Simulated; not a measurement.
# Mo in [Kr] 4d5 5s1: an all-electron calculation

Wanted: eigenvalues, radial structure and energy terms of neutral molybdenum.

The numbers are computed with a radial shooting solver on a logarithmic mesh, Libxc functionals (Dirac Kohn-Sham, PBEsol, spin-unpolarised, spherical densities, finite nucleus; open shells fill j = l - 1/2 first), except any that are marked as measured or tabulated.

## 1. The atom as given

| Item | Value |
| --- | --- |
| element | molybdenum (Z = 42) |
| charge | 0 |
| electrons | 42 |
| configuration | [Kr] 4d5 5s1 |
| nuclear rms radius | 4.4091 fm |

## 2. The calculation

The run's settings:

```text
Z 42
configuration [Kr] 4d5 5s1
relativity Dirac
functional pbe_sol,pbe_sol
spin unpolarised
j_filling energy
nucleus finite rms 4.4091 fm
c 137.035999084
```

**Question.** What will this run give?

The runs gave:

| quantity | value |
| --- | --- |
| total energy | -4046.97748 hartree |
| exchange-correlation share of it | 3.00 % |
| −T/E | 1.0368 |
| highest occupied level | 4d5/2, -3.625 eV |
| most extended occupied level | 5s1/2, <r> = 3.57 bohr |
| radius at density 0.001 e/bohr³ | 4.70 bohr |
| maxima of the radial density | 4 |
| ionisation energy, NIST | 7.092 (exp.) eV |

5 principal shells are occupied and 4 maxima appear in the radial density; where shells overlap, one shows as a shoulder or not at all. Relativity lifts −T/E to 1.037. The top level binds by 3.625 eV, 51 % of the NIST ionisation energy of 7.092 eV; the potential of a semilocal functional falls off too fast, so its top eigenvalue is too shallow. Spin polarisation and multiplet splitting are left out.

**Sources of the measured values.**

NIST reports: ionisation energy of Mo 7.09243 eV.

Run time: the run behind this took 0.18 s on one thread (processor not recorded).
